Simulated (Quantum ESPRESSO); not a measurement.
# Cd2S: equation of state with LDA

The system is Cd2S.

```xyz
3
Lattice="3.9627 0.0000 0.0000 -1.9813 3.4318 0.0000 0.0000 0.0000 5.8092" Properties=species:S:1:pos:R:3 pbc="T T T"
Cd    0.0000    2.2878    5.4183
Cd    1.9813    1.1439    3.3620
S     0.0000    2.2878    2.1245
```

The cell comes from a database or a generator and needn't be the stable form of this composition.

```json
{
  "Program": "Quantum ESPRESSO 7.5",
  "Task": "equation of state",
  "Functional": "LDA",
  "Potentials or basis": "GBRV 1.5 LDA",
  "Cutoff": "612 eV",
  "Density cutoff": "4898 eV",
  "k mesh": "8 × 8 × 5",
  "Occupations": "fermi-dirac, width 0.05 eV",
  "Spin": "no spin polarisation"
}
```

- Equilibrium volume: 23.75 Å³/atom (rough: see the caveat)
- Bulk modulus at fixed shape and positions: 58 GPa (rough)

Energy against volume, from the lowest point:
```tsv
volume (Å³/atom)	energy (meV/atom)
24.753	0.00
25.280	8.76
25.806	20.44
26.333	34.67
26.860	51.16
27.386	69.60
27.913	89.75
```

All runs of the series together: 3.9 min on 2 threads of Arm Neoverse V1, with other jobs on the host.

Caveat: the minimum lies near or beyond the end of the volumes run; the cell was scaled at fixed shape and fractional positions, which overstates the stiffness of a crystal with free parameters, most of all of layers and chains.
